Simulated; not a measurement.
# AsH₄+ (singlet): correlated methods under varied settings at a displaced geometry (v1)

Aim: run AsH₄+ (singlet) at one geometry under a spread of methods and options, and see what each costs and gives.

Program: an electronic-structure code, Gaussian basis. Level of theory: the settings change from run to run. These are calculated values, not measurements.

11 further runs of the same task are left out: 4 that didn't finish, 7 set aside as unsound or not needed. Runs told in other sessions of the task aren't counted.

**1. The system**

The geometry is a PBE0/def2-TZVP stationary point (not a proven minimum) with its atoms shifted at random (size 0.040 Å). No spin-orbit coupling is included. The filled d shell of As may be among the frozen orbitals whatever the setting's name suggests.

5 atoms, charge 1, spin multiplicity 1.

Atoms are counted from 1 here; the program's logs count them from 0.

Bond lengths: As1–H2 1.474 Å, As1–H3 1.407 Å, As1–H4 1.526 Å, As1–H5 1.484 Å. Angles: H2–As1–H3 109.8°, H2–As1–H4 111.6°, H2–As1–H5 113.4°, H3–As1–H4 107.8°, H3–As1–H5 108.7°, H4–As1–H5 105.3°.

**2. CCSDT(Q)/B/STO-3G**

in.yaml reads:

```yaml
crystal:
  periodic: [false, false, false]
  atoms:
    - {symbol: As, position_ang: [0.001371, -0.000050, 0.002098]}
    - {symbol: H, position_ang: [0.859614, 0.845605, 0.851077]}
    - {symbol: H, position_ang: [-0.814084, -0.814766, 0.808864]}
    - {symbol: H, position_ang: [-0.912358, 0.839172, -0.885910]}
    - {symbol: H, position_ang: [0.764933, -0.866300, -0.929975]}
basis:
  gaussian: {orbitals: STO-3G}
total_charge: 1
magnetization: {spin_polarized: true, initial_magnetization: 0}
hamiltonian: {xc: {name: B3LYP}}
correlation: {method: ccsdt_q_b, electrons: valence}
scf: {lower_state_search: off}
```

On the command line:

```console
> dft run in.yaml --threads 1 --pin off --events-out ev --progress --plain --max-ram 2393MiB
```

The log of the run:

```text
Functional definition: B3LYP
  name "B3LYP"
  cite "Stephens, Devlin, Chabalowski & Frisch, J. Phys. Chem. 98, 11623 (1994) doi:10.1021/j100096a001"
  cite "Becke, Phys. Rev. A 38, 3098 (1988) doi:10.1103/PhysRevA.38.3098"
  cite "Lee, Yang & Parr, Phys. Rev. B 37, 785 (1988) doi:10.1103/PhysRevB.37.785"
  cite "Vosko, Wilk & Nusair, Can. J. Phys. 58, 1200 (1980) doi:10.1139/p80-159"
  parameter a0 = 0.2
  parameter ax = 0.72
  parameter ac = 0.81
  exchange = (1 - a0 - ax)*slater_x + ax*b88_x + a0*exact_x
  correlation = (1 - ac)*vwn_rpa_c + ac*lyp_c
these checks for a lower state are left out or cut short: stability, starts, cluster_reference, orbital_swaps, neighbouring_geometries, increment
278 factors; integrals over basis functions are off by at most 3.6e-8 eV
mean field evaluation 1: about -60211.7185 eV, gradient 2.8e0 eV
mean field evaluation 2: about -60211.7015 eV, gradient 2.8e0 eV
mean field evaluation 4: about -60211.7497 eV, gradient 8.1e-2 eV
mean field evaluation 8: about -60211.7498 eV, gradient 4.1e-5 eV
mean field -60211.74978356 eV, -2212.7409915558 hartree, gradient 2.1e-6 eV, S^2 0.000000; 0 other end points of the search recorded, 0 dependent functions left out
9 core orbitals not correlated: weight in the atoms' cores, before any rotation towards them, 0.999 or more for the frozen orbitals, at most 0.000 for the correlated occupied ones
reference -60174.80175314 eV, -2211.3831764824 hartree; 9, 9 occupied and 4, 4 virtual orbitals, 278 factors
second order -1.19876082 eV of doubles, -0.12055611 eV of singles
cycle   1  -1.71802797 eV  change   -4.0e-1 eV  update   5.3e-2
cycle   2  -1.95854754 eV  change   -2.4e-1 eV  update   2.1e-2
cycle   3  -1.96216597 eV  change   -3.6e-3 eV  update   2.8e-3
cycle   4  -1.96508820 eV  change   -2.9e-3 eV  update   1.2e-3
cycle   5  -1.96522418 eV  change   -1.4e-4 eV  update   2.2e-4
cycle   6  -1.96512171 eV  change    1.0e-4 eV  update   7.6e-5
cycle   7  -1.96509871 eV  change    2.3e-5 eV  update   2.3e-5
cycle   8  -1.96510139 eV  change   -2.7e-6 eV  update   6.5e-6
cycle   9  -1.96510302 eV  change   -1.6e-6 eV  update   1.5e-6
perturbative correction -0.00011498 eV, -0.0000042254 hartree
Total energy: -60176.76697115 eV, -2211.4553969119 hartree
Checks for a lower state left out: stability, starts, cluster_reference, orbital_swaps, neighbouring_geometries, increment
```

Wall time 1.3 s (1 thread of Arm Neoverse V1, shared host).

From the report: ⟨S²⟩ of the determinant 0.000 (pure singlet: 0.00); correlation -1.9652 eV; T1 0.012; largest double amplitude 0.09. The orbitals are Kohn-Sham ones, so correlation energy and T1 don't compare with those on Hartree-Fock orbitals.

**3. CCSD on UHF/STO-3G**

in.yaml: that of step 2 with these lines changed.

```diff
@@ -9,7 +9,7 @@
 basis:
-  gaussian: {orbitals: STO-3G}
+  gaussian: {orbitals: STO-3G, fitting: {mean_field: def2-universal-jkfit}}
 total_charge: 1
 magnetization: {spin_polarized: true, initial_magnetization: 0}
-hamiltonian: {xc: {name: B3LYP}}
-correlation: {method: ccsdt_q_b, electrons: valence}
+correlation: {method: ccsd, electrons: outside_noble_gas}
 scf: {lower_state_search: off}
+output: {forces: true}
```

Same command.

The log of the run (excerpt; [...] marks lines left out):

```text
Functional definition: HF
  name "HF"
  cite "Fock, Z. Phys. 61, 126 (1930) doi:10.1007/BF01340294"
  parent pbe
[...]
338 factors; integrals over basis functions are off by at most 1.7e-2 eV
[...]
mean field -60175.05734863 eV, -2211.3925694433 hartree, gradient 2.3e-6 eV, S^2 0.000000; 0 other end points of the search recorded, 0 dependent functions left out
14 core orbitals not correlated: weight in the atoms' cores, before any rotation towards them, 0.992 or more for the frozen orbitals, at most 0.003 for the correlated occupied ones
reference -60175.05734863 eV, -2211.3925694433 hartree; 4, 4 occupied and 4, 4 virtual orbitals, 338 factors
second order -1.14579965 eV of doubles, -0.00000000 eV of singles
cycle   1  -1.53099884 eV  change   -3.9e-1 eV  update   5.2e-2
[...]
cycle   7  -1.75428766 eV  change   -4.3e-6 eV  update   2.2e-6
[...]
Total energy: -60176.81163629 eV, -2211.4570383257 hartree
Atom 0 at     0.001371    -0.000050     0.002098 Å, force     0.173123     1.388566    -2.083850 eV/Å
Atom 1 at     0.859614     0.845605     0.851077 Å, force     0.323415     0.243235     0.145662 eV/Å
Atom 2 at    -0.814084    -0.814766     0.808864 Å, force    -1.270125    -1.314178     1.363691 eV/Å
Atom 3 at    -0.912358     0.839172    -0.885910 Å, force     0.455858    -0.225208     0.538202 eV/Å
Atom 4 at     0.764933    -0.866300    -0.929975 Å, force     0.317729    -0.092415     0.036294 eV/Å
Dipole moment:     0.012525     0.021136    -0.014920 e Å
Checks for a lower state left out: starts, cluster_reference, orbital_swaps, neighbouring_geometries, increment
```

Wall time 0.27 s (1 thread of Arm Neoverse V1, shared host).

From the report: ⟨S²⟩ of the determinant 0.000 (pure singlet: 0.00); correlation -1.7543 eV; T1 0.002; largest double amplitude 0.09.

**4. CCSD/def2-SVP**

in.yaml: that of step 3 with these lines changed.

```diff
@@ -9,7 +9,7 @@
 basis:
-  gaussian: {orbitals: STO-3G, fitting: {mean_field: def2-universal-jkfit}}
+  gaussian: {orbitals: def2-SVP}
 total_charge: 1
-magnetization: {spin_polarized: true, initial_magnetization: 0}
+magnetization: {spin_polarized: false}
+hamiltonian: {xc: {name: r2SCAN}, pseudopotentials: {relativity: scalar}}
 correlation: {method: ccsd, electrons: outside_noble_gas}
-scf: {lower_state_search: off}
 output: {forces: true}
```

Same command.

The log of the run (excerpt; [...] marks lines left out):

```text
Functional definition: r2SCAN
  name "r2SCAN"
  cite "Furness, Kaplan, Ning, Perdew & Sun, J. Phys. Chem. Lett. 11, 8208 (2020) doi:10.1021/acs.jpclett.0c02405"
  cite "Furness, Kaplan, Ning, Perdew & Sun, J. Phys. Chem. Lett. 11, 9248 (2020) doi:10.1021/acs.jpclett.0c03077"
  parent r2scan
[...]
517 factors; integrals over basis functions are off by at most 1.0e-3 eV
[...]
mean field -61418.51053042 eV, -2257.0886310311 hartree, gradient 7.3e-6 eV, S^2 0.000000; 0 other end points of the search recorded, 0 dependent functions left out
14 core orbitals not correlated: weight in the atoms' cores, before any rotation towards them, 0.999 or more for the frozen orbitals, at most 0.000 for the correlated occupied ones
reference -61371.41212330 eV, -2255.3577964939 hartree; 4, 4 occupied and 34, 34 virtual orbitals, 517 factors
second order -3.44908857 eV of doubles, -0.20089341 eV of singles
cycle   1  -4.14404531 eV  change   -5.0e-1 eV  update   4.6e-2
[...]
cycle   8  -4.31766676 eV  change    3.3e-7 eV  update   1.9e-6
[...]
Total energy: -61375.72979005 eV, -2255.5164678206 hartree
Relativity: scalar
Atom 0 at     0.001371    -0.000050     0.002098 Å, force     0.217002     1.298377    -1.936026 eV/Å
Atom 1 at     0.859614     0.845605     0.851077 Å, force     0.191890     0.125818     0.021058 eV/Å
Atom 2 at    -0.814084    -0.814766     0.808864 Å, force    -1.127349    -1.162398     1.210196 eV/Å
Atom 3 at    -0.912358     0.839172    -0.885910 Å, force     0.510050    -0.281577     0.574214 eV/Å
Atom 4 at     0.764933    -0.866300    -0.929975 Å, force     0.208407     0.019781     0.130558 eV/Å
Dipole moment:     0.009717     0.009368    -0.000387 e Å
```

It took 4.2 s on 1 thread of Arm Neoverse V1, shared host.

From the report: correlation -4.3177 eV; T1 0.018; largest double amplitude 0.05. The orbitals are Kohn-Sham ones, so correlation energy and T1 don't compare with those on Hartree-Fock orbitals.

**5. CISD/def2-SVPD**

in.yaml: that of step 4 with these lines changed.

```diff
@@ -9,7 +9,5 @@
 basis:
-  gaussian: {orbitals: def2-SVP}
+  gaussian: {orbitals: def2-SVPD}
 total_charge: 1
-magnetization: {spin_polarized: false}
-hamiltonian: {xc: {name: r2SCAN}, pseudopotentials: {relativity: scalar}}
-correlation: {method: ccsd, electrons: outside_noble_gas}
-output: {forces: true}
+correlation: {active_space: {ras: {orbitals: [4, 0, 52], electrons: 8, max_holes: 2, max_particles: 2}, fixed_orbitals: true}}
+accuracy: high
```

Same command.

The log of the run:

```text
Functional definition: HF
  name "HF"
  cite "Fock, Z. Phys. 61, 126 (1930) doi:10.1007/BF01340294"
  parent pbe
  exchange = exact_x
  correlation = 0
1373 factors; integrals over basis functions are off by at most 4.2e-9 eV
mean field evaluation 1: about -60842.8019 eV, gradient 1.1e1 eV
mean field evaluation 2: about -60842.8212 eV, gradient 1.1e1 eV
mean field evaluation 4: about -60843.4275 eV, gradient 1.8e0 eV
mean field evaluation 8: about -60843.4364 eV, gradient 1.7e-4 eV
mean field -60843.43635589 eV, -2235.9550449165 hartree, gradient 9.5e-9 eV, S^2 0.000000; 0 other end points of the search recorded, 0 dependent functions left out
reference -60843.43635589 eV, -2235.9550449165 hartree; 18, 18 occupied and 52, 52 virtual orbitals, 1373 factors
state -60847.39667763 eV, -2236.1005840560 hartree
Total energy: -60847.39667763 eV, -2236.1005840560 hartree
```

It took 2.4 s on 1 thread of Arm Neoverse V1, shared host.

From the report: 59,593 determinants.

**6. CCSD on UHF/aug-cc-pVDZ**

in.yaml: that of step 5 with these lines changed.

```diff
@@ -9,5 +9,7 @@
 basis:
-  gaussian: {orbitals: def2-SVPD}
+  gaussian: {orbitals: aug-cc-pVDZ}
 total_charge: 1
-correlation: {active_space: {ras: {orbitals: [4, 0, 52], electrons: 8, max_holes: 2, max_particles: 2}, fixed_orbitals: true}}
-accuracy: high
+magnetization: {spin_polarized: true, initial_magnetization: 0}
+hamiltonian: {pseudopotentials: {relativity: scalar}}
+correlation: {method: ccsd, electrons: outside_noble_gas}
+output: {forces: true}
```

Launched as before.

The log of the run (excerpt; [...] marks lines left out):

```text
Functional definition: HF
  name "HF"
  cite "Fock, Z. Phys. 61, 126 (1930) doi:10.1007/BF01340294"
  parent pbe
[...]
759 factors; integrals over basis functions are off by at most 7.3e-4 eV
[...]
mean field -61378.10379518 eV, -2255.6037108998 hartree, gradient 5.8e-7 eV, S^2 0.000000; 0 other end points of the search recorded, 0 dependent functions left out
14 core orbitals not correlated: weight in the atoms' cores, before any rotation towards them, 1.000 or more for the frozen orbitals, at most 0.000 for the correlated occupied ones
reference -61378.10379518 eV, -2255.6037108998 hartree; 4, 4 occupied and 54, 54 virtual orbitals, 759 factors
second order -3.36427906 eV of doubles, -0.00000000 eV of singles
cycle   1  -3.94894858 eV  change   -5.8e-1 eV  update   5.3e-2
[...]
cycle   9  -4.15960102 eV  change    7.3e-7 eV  update   9.5e-7
[...]
Total energy: -61382.26339620 eV, -2255.7565734179 hartree
Relativity: scalar
Atom 0 at     0.001371    -0.000050     0.002098 Å, force     0.233184     1.308724    -1.926527 eV/Å
Atom 1 at     0.859614     0.845605     0.851077 Å, force     0.254830     0.189576     0.083706 eV/Å
Atom 2 at    -0.814084    -0.814766     0.808864 Å, force    -1.195937    -1.229409     1.274402 eV/Å
Atom 3 at    -0.912358     0.839172    -0.885910 Å, force     0.446142    -0.225111     0.509941 eV/Å
Atom 4 at     0.764933    -0.866300    -0.929975 Å, force     0.261781    -0.043780     0.058478 eV/Å
Dipole moment:     0.009367     0.008913     0.000002 e Å
```

Wall time 8 s (1 thread of Arm Neoverse V1, shared host); peak memory 0.28 GiB.

From the report: ⟨S²⟩ of the determinant 0.000 (pure singlet: 0.00); correlation -4.1596 eV; T1 0.009; largest double amplitude 0.03.

**7. CCSDT(Q) on UHF/STO-3G**

in.yaml: that of step 6 with these lines changed.

```diff
@@ -9,7 +9,7 @@
 basis:
-  gaussian: {orbitals: aug-cc-pVDZ}
+  gaussian: {orbitals: STO-3G}
 total_charge: 1
 magnetization: {spin_polarized: true, initial_magnetization: 0}
-hamiltonian: {pseudopotentials: {relativity: scalar}}
-correlation: {method: ccsd, electrons: outside_noble_gas}
+correlation: {method: ccsdt_q, electrons: valence}
+accuracy: high
 output: {forces: true}
```

The command is unchanged.

The log of the run:

```text
Functional definition: HF
  name "HF"
  cite "Fock, Z. Phys. 61, 126 (1930) doi:10.1007/BF01340294"
  parent pbe
  exchange = exact_x
  correlation = 0
286 factors; integrals over basis functions are off by at most 5.6e-9 eV
mean field evaluation 1: about -60175.0138 eV, gradient 2.5e0 eV
mean field evaluation 2: about -60175.0085 eV, gradient 2.5e0 eV
mean field evaluation 4: about -60175.0516 eV, gradient 5.3e-2 eV
mean field evaluation 8: about -60175.0516 eV, gradient 1.2e-6 eV
mean field evaluation 16: about -60175.0516 eV, gradient 7.3e-3 eV
mean field -60175.05158300 eV, -2211.3923575603 hartree, gradient 1.7e-8 eV, S^2 0.000000; 1 other end points of the search recorded, 0 dependent functions left out
9 core orbitals not correlated: weight in the atoms' cores, before any rotation towards them, 1.000 or more for the frozen orbitals, at most 0.000 for the correlated occupied ones
reference -60175.05158300 eV, -2211.3923575603 hartree; 9, 9 occupied and 4, 4 virtual orbitals, 286 factors
second order -1.18047511 eV of doubles, -0.00000000 eV of singles
cycle   1  -1.56859108 eV  change   -3.9e-1 eV  update   5.2e-2
cycle   2  -1.79733386 eV  change   -2.3e-1 eV  update   2.0e-2
cycle   3  -1.80220152 eV  change   -4.9e-3 eV  update   2.5e-3
cycle   4  -1.80378245 eV  change   -1.6e-3 eV  update   7.6e-4
cycle   5  -1.80384454 eV  change   -6.2e-5 eV  update   1.9e-4
cycle   6  -1.80374056 eV  change    1.0e-4 eV  update   6.0e-5
cycle   7  -1.80372679 eV  change    1.4e-5 eV  update   2.0e-5
cycle   8  -1.80373096 eV  change   -4.2e-6 eV  update   7.0e-6
cycle   9  -1.80373112 eV  change   -1.5e-7 eV  update   2.2e-6
cycle  10  -1.80373084 eV  change    2.7e-7 eV  update   3.7e-7
cycle  11  -1.80373090 eV  change   -5.4e-8 eV  update   1.6e-7
cycle  12  -1.80373086 eV  change    4.1e-8 eV  update   5.2e-8
cycle  13  -1.80373087 eV  change   -8.6e-9 eV  update   1.5e-8
cycle  14  -1.80373040 eV  change    4.7e-7 eV  update   9.8e-8
cycle  15  -1.80373018 eV  change    2.2e-7 eV  update   3.5e-8
cycle  16  -1.80373015 eV  change    2.9e-8 eV  update   7.5e-9
cycle  17  -1.80373015 eV  change    2.7e-9 eV  update   2.4e-9
cycle  18  -1.80373015 eV  change  -1.9e-10 eV  update  4.6e-10
perturbative correction -0.00009942 eV, -0.0000036537 hartree
the calculation of the forces begins
Total energy: -60176.85541257 eV, -2211.4586470744 hartree
Atom 0 at     0.001371    -0.000050     0.002098 Å, force     0.171901     1.382680    -2.076438 eV/Å
Atom 1 at     0.859614     0.845605     0.851077 Å, force     0.313742     0.233943     0.135933 eV/Å
Atom 2 at    -0.814084    -0.814766     0.808864 Å, force    -1.257942    -1.301706     1.351165 eV/Å
Atom 3 at    -0.912358     0.839172    -0.885910 Å, force     0.462617    -0.231537     0.544215 eV/Å
Atom 4 at     0.764933    -0.866300    -0.929975 Å, force     0.309682    -0.083380     0.045126 eV/Å
Dipole moment:     0.012294     0.020801    -0.014719 e Å
```

It took 24 s on 1 thread of Arm Neoverse V1, shared host; peak memory 0.56 GiB.

From the report: ⟨S²⟩ of the determinant 0.000 (pure singlet: 0.00); correlation -1.8038 eV; T1 0.001; largest double amplitude 0.09.

**8. All runs side by side**

```
                                             level         correlated  functions  energy (eV)    time
             CCSDT(Q)/B/STO-3G (on B3LYP orbitals)            valence         22  -60176.7670   1.3 s
                                CCSD on UHF/STO-3G  outside noble gas         22  -60176.8116  0.27 s
CCSD/def2-SVP (on r2SCAN orbitals, relativity set)  outside noble gas         52  -61375.7298   4.2 s
                                    CISD/def2-SVPD  outside noble gas         70  -60847.3967   2.4 s
          CCSD on UHF/aug-cc-pVDZ (relativity set)  outside noble gas         72  -61382.2634     8 s
                            CCSDT(Q) on UHF/STO-3G            valence         22  -60176.8554    24 s
```

**9. Outcome**

```
quantity                         value
    runs                             6
quickest    CCSD on UHF/STO-3G, 0.27 s
 slowest  CCSDT(Q) on UHF/STO-3G, 24 s
```

What this shows: Total energies in different bases, with other cores or another treatment of relativity can't be set against each other. «valence» and «outside noble gas» are the program's key words; the logs give how many orbitals each freezes, and for Ga to Kr the 3d shell needn't follow the word's plain sense. CCSDT(Q) on UHF/STO-3G took 87 times as long as CCSD on UHF/STO-3G; the jobs differ in more than the method.
